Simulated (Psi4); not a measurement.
# C6H5Cl (SMILES Clc1ccccc1): PBE0/6-31G(d) (spherical functions)

What is the energy change on altering one bond length of C6H5Cl at PBE0/6-31G* (spherical functions)? 

The results are computed with Psi4 1.11.

3 further runs of the same task are left out: 3 set aside as unsound or not needed.

**The experiment to reproduce.**

NIST CCCBDB quotes, for the gas: dipole moment 1.69 D.

How close the calculation comes is told below.

**1. Starting point**

The species is C6H5Cl (12 atoms), meant as a singlet with charge 0. SMILES: `Clc1ccccc1`. Geometry: relaxed at PBE0-D4/def2-TZVP.

Bond lengths: Cl1–C2 1.729 Å, C2–C3 1.386 Å, C3–C4 1.386 Å, C4–C5 1.387 Å, C5–C6 1.387 Å, C2–C7 1.386 Å, C6–C7 1.386 Å, C3–H8 1.083 Å, C4–H9 1.084 Å, C5–H10 1.083 Å, C6–H11 1.084 Å, C7–H12 1.083 Å. Some angles: Cl1–C2–C3 119.4°, Cl1–C2–C7 119.4°, C3–C2–C7 121.2°, C2–C3–C4 119.1°, C3–C4–C5 120.5°, C4–C5–C6 119.7°, C5–C6–C7 120.5°, C2–C7–C6 119.1°, C2–C3–H8 119.8°, C4–C3–H8 121.1°.

**2. The energy at PBE0/6-31G(d) (spherical functions)**

Input file c6h5cl.inp:

```
memory 1600 mb

molecule m {
  Cl
  C 1 R2
  C 2 R3 1 A3
  C 3 R4 2 A4 1 D4
  C 4 R5 3 A5 2 D5
  C 5 R6 4 A6 3 D6
  C 2 R7 3 A7 4 D7
  H 3 R8 2 A8 7 D8
  H 4 R9 3 A9 8 D9
  H 5 R10 4 A10 9 D10
  H 6 R11 7 A11 2 D11
  H 7 R12 2 A12 3 D12

  R2 = 1.728689
  R3 = 1.385752
  A3 = 119.41848
  R4 = 1.386276
  A4 = 119.1012
  D4 = 179.99769
  R5 = 1.386903
  A5 = 120.45742
  D5 = -0.00192
  R6 = 1.386916
  A6 = 119.71986
  D6 = 0.00184
  R7 = 1.385755
  A7 = 121.16308
  D7 = 0.00067
  R8 = 1.082596
  A8 = 119.83911
  D8 = 179.99811
  R9 = 1.083861
  A9 = 119.36057
  D9 = 0.00137
  R10 = 1.08341
  A10 = 120.14105
  D10 = -0.00219
  R11 = 1.08385
  A11 = 119.36093
  D11 = -179.9971
  R12 = 1.082596
  A12 = 119.8373
  D12 = -179.99909
  units angstrom
  symmetry c1
  no_reorient
  no_com
}

set basis 6-31G*
set puream true
set e_convergence 1e-09
set d_convergence 1e-08
set scf_type pk
set dft_radial_points 99
set dft_spherical_points 590

e_tot = energy('pbe0')
```

Started as:

```sh
$ psi4 -n 1 c6h5cl.inp c6h5cl.out
```

c6h5cl.out:

```text
Psi4 1.11 release

   => Loading Basis Set <=

    Name: 6-31G*
    Role: ORBITAL
    Keyword: BASIS

         ---------------------------------------------------------
                                   SCF
                              RKS Reference
                        1 Threads,   1525 MiB Core
         ---------------------------------------------------------

  ==> Geometry <==

    Molecular point group: c1
    Full point group: C1

    Geometry (in Angstrom), charge = 0, multiplicity = 1:

       Center              X                  Y                   Z               Mass
    ------------   -----------------  -----------------  -----------------  -----------------
         CL          -0.000043871001    -0.000002943553    -2.157517984950    34.968852682000
         C           -0.000043871001    -0.000002943553    -0.428828984950    12.000000000000
         C           -0.000043871001    -1.207069749530     0.251831232348    12.000000000000
         C            0.000004964115    -1.199393174093     1.638085976607    12.000000000000
         C            0.000093234129     0.000000347419     2.334473156394    12.000000000000
         C            0.000094170340     1.199406815162     1.638082378029    12.000000000000
         C            0.000017802775     1.207066949994     0.251831861811    12.000000000000
         H           -0.000123689801    -2.137533008742    -0.301569360444     1.007825032230
         H           -0.000014989622    -2.141076527274     2.174730299474     1.007825032230
         H            0.000106773534     0.000017555759     3.417883156173     1.007825032230
         H            0.000094782864     2.141083594984     2.174716019206     1.007825032230
         H            0.000001584922     2.137512342201    -0.301598776186     1.007825032230

  Running in c1 symmetry.

  Rotational constants: A =      0.19169  B =      0.05305  C =      0.04155 [cm^-1]
  Rotational constants: A =   5746.63372  B =   1590.28678  C =   1245.59011 [MHz]
  Nuclear repulsion =  317.291792978567116

  Charge       = 0
  Multiplicity = 1
  Electrons    = 58
  Nalpha       = 29
  Nbeta        = 29

  ==> Algorithm <==

  SCF Algorithm Type is PK.
  DIIS enabled.
  MOM disabled.
  Fractional occupation disabled.
  Guess Type is SAD.
  Energy threshold   = 1.00e-09
  Density threshold  = 1.00e-08
  Integral threshold = 1.00e-12

  ==> Primary Basis <==

  Basis Set: 6-31G*
    Blend: 6-31G*
    Number of shells: 54
    Number of basis functions: 112
    Number of Cartesian functions: 119
    Spherical Harmonics?: true
    Max angular momentum: 2

  ==> DFT Potential <==

   => LibXC <=

    Version 7.1.2

   => Composite Functional: PBE0 <=

    PBE0 Hyb-GGA Exchange-Correlation Functional

    Deriv               =              1
    GGA                 =           TRUE
    Meta                =          FALSE

    Exchange Hybrid     =           TRUE
    MP2 Hybrid          =          FALSE

   => Exchange Functionals <=

    0.7500   Perdew, Burke & Ernzerhof

   => Exact (HF) Exchange <=

    0.2500               HF

   => Correlation Functionals <=

    1.0000   Perdew, Burke & Ernzerhof

   => LibXC Density Thresholds  <==

    XC_HYB_GGA_XC_PBEH:  1.00E-15

   => Molecular Quadrature <=

    Radial Scheme          =       TREUTLER
    Pruning Scheme         =           NONE
    Nuclear Scheme         =       TREUTLER

    Blocking Scheme        =         OCTREE
    BS radius alpha        =              1
    Pruning alpha          =              1
    Radial Points          =             99
    Spherical Points       =            590
    Total Points           =         645546
    Total Blocks           =           4532
    Max Points             =            256
    Max Functions          =            111
    Weights Tolerance      =       1.00E-15

  ==> Integral Setup <==

  Using in-core PK algorithm.
   Calculation information:
      Number of atoms:                  12
      Number of AO shells:              54
      Number of primitives:            137
      Number of atomic orbitals:       119
      Number of basis functions:       112

      Integral cutoff                 1.00e-12
      Number of threads:                 1

  Performing in-core PK
  Using 40049912 doubles for integral storage.
  We computed 972643 shell quartets total.
  Whereas there are 1103355 unique shell quartets.

  ==> DiskJK: Disk-Based J/K Matrices <==

    J tasked:                  Yes
    K tasked:                  Yes
    wK tasked:                  No
    Memory [MiB]:             1029
    Schwarz Cutoff:          1E-12

  Cached 6.7% of DFT collocation blocks in 0.108 [GiB].

  Minimum eigenvalue in the overlap matrix is 4.7975371169E-04.
  Reciprocal condition number of the overlap matrix is 8.4313417004E-05.
    Using symmetric orthogonalization.

  ==> Pre-Iterations <==

  SCF Guess: Superposition of Atomic Densities via on-the-fly atomic UHF (no occupation information).

   -------------------------
    Irrep   Nso     Nmo
   -------------------------
     A        112     112
   -------------------------
    Total     112     112
   -------------------------

  ==> Iterations <==

                        Total Energy        Delta E     RMS |[F,P]|

   @RKS iter SAD:  -691.14853841036529   -6.91149e+02   0.00000e+00
   @RKS iter   1:  -691.12684879401490    2.16896e-02   6.05587e-03 DIIS/ADIIS
   @RKS iter   2:  -691.08496711776058    4.18817e-02   6.67040e-03 DIIS/ADIIS
   @RKS iter   3:  -691.39333053865960   -3.08363e-01   6.05848e-04 DIIS/ADIIS
   @RKS iter   4:  -691.39518738988158   -1.85685e-03   3.47708e-04 DIIS/ADIIS
   @RKS iter   5:  -691.39597887900277   -7.91489e-04   1.39057e-04 DIIS/ADIIS
   @RKS iter   6:  -691.39610980350790   -1.30925e-04   2.17878e-05 DIIS
   @RKS iter   7:  -691.39611298851435   -3.18501e-06   3.35049e-06 DIIS
   @RKS iter   8:  -691.39611304820392   -5.96896e-08   2.00813e-06 DIIS
   @RKS iter   9:  -691.39611307256780   -2.43639e-08   1.42341e-07 DIIS
   @RKS iter  10:  -691.39611307269695   -1.29148e-10   6.06839e-08 DIIS
   @RKS iter  11:  -691.39611307271980   -2.28511e-11   2.16272e-08 DIIS
   @RKS iter  12:  -691.39611307272207   -2.27374e-12   3.56099e-09 DIIS
  Energy and wave function converged.

  ==> Post-Iterations <==

   Electrons on quadrature grid:
      Ntotal   =   58.0000008655 ; deviation = 8.655e-07

    Orbital Energies [Eh]
    ---------------------

    Doubly Occupied:

       1A   -101.700781     2A    -10.295448     3A    -10.244290
       4A    -10.244282     5A    -10.243336     6A    -10.243291
       7A    -10.239758     8A     -9.531252     9A     -7.266446
      10A     -7.256965    11A     -7.256653    12A     -0.922119
      13A     -0.863851    14A     -0.783577    15A     -0.756762
      16A     -0.639918    17A     -0.620156    18A     -0.544314
      19A     -0.483655    20A     -0.483621    21A     -0.446940
      22A     -0.446215    23A     -0.413016    24A     -0.374328
      25A     -0.372211    26A     -0.347727    27A     -0.323691
      28A     -0.274252    29A     -0.255879

    Virtual:

      30A     -0.005207    31A     -0.004660    32A      0.046589
      33A      0.118541    34A      0.148739    35A      0.160716
      36A      0.172422    37A      0.192974    38A      0.195115
      39A      0.275492    40A      0.295456    41A      0.306112
      42A      0.306326    43A      0.421838    44A      0.435973
      45A      0.438627    46A      0.462711    47A      0.487149
      48A      0.540267    49A      0.543188    50A      0.577363
      51A      0.605875    52A      0.606954    53A      0.607432
      54A      0.622245    55A      0.622651    56A      0.627165
      57A      0.636261    58A      0.673426    59A      0.674881
      60A      0.751020    61A      0.778947    62A      0.838660
      63A      0.854551    64A      0.863209    65A      0.873940
      66A      0.881299    67A      0.885663    68A      0.929257
      69A      0.943411    70A      0.949274    71A      0.973573
      72A      0.986435    73A      1.050174    74A      1.094554
      75A      1.133844    76A      1.139233    77A      1.166244
      78A      1.238233    79A      1.245569    80A      1.369326
      81A      1.405400    82A      1.442732    83A      1.449447
      84A      1.472452    85A      1.487134    86A      1.505584
      87A      1.571924    88A      1.774525    89A      1.806687
      90A      1.871044    91A      1.900369    92A      1.983384
      93A      1.998122    94A      2.085896    95A      2.102915
      96A      2.150604    97A      2.151655    98A      2.163565
      99A      2.178759   100A      2.306624   101A      2.309946
     102A      2.329616   103A      2.539357   104A      2.577731
     105A      2.666288   106A      2.696458   107A      2.733860
     108A      2.749796   109A      2.756998   110A      2.789914
     111A      3.037151   112A      3.424574

    Final Occupation by Irrep:
              A
    DOCC [    29 ]
    NA   [    29 ]
    NB   [    29 ]

  @RKS Final Energy:  -691.39611307272207

   => Energetics <=

    Nuclear Repulsion Energy =            317.2917929785671163
    One-Electron Energy =               -1576.0722991239022122
    Two-Electron Energy =                 614.5680368950338561
    DFT Exchange-Correlation Energy =     -47.1836438224208621
    Empirical Dispersion Energy =           0.0000000000000000
    VV10 Nonlocal Energy =                  0.0000000000000000
    Total Energy =                       -691.3961130727220734

Computation Completed

Properties will be evaluated at   0.000000,   0.000000,   0.000000 [a0]

Properties computed using the SCF density matrix

 Multipole Moments:

 ------------------------------------------------------------------------------------
     Multipole            Electronic (a.u.)      Nuclear  (a.u.)        Total (a.u.)
 ------------------------------------------------------------------------------------

 L = 1.  Multiply by 2.5417464519 to convert [e a0] to [Debye]
 Dipole X            :         -0.0001164            0.0001006           -0.0000158
 Dipole Y            :         -0.0000042            0.0000064            0.0000022
 Dipole Z            :         -7.9679977            8.6912460            0.7232483
 Magnitude           :                                                    0.7232483

 ------------------------------------------------------------------------------------

	total time  =         24 seconds =       0.40 minutes

    Psi4 run time: 0:00:23.95
```

Run time: 25 s. Hardware: 1 thread of Intel Xeon 6975P-C (Granite Rapids), shared host; peak memory 0.67 GiB.

[end of part 1 of 2]
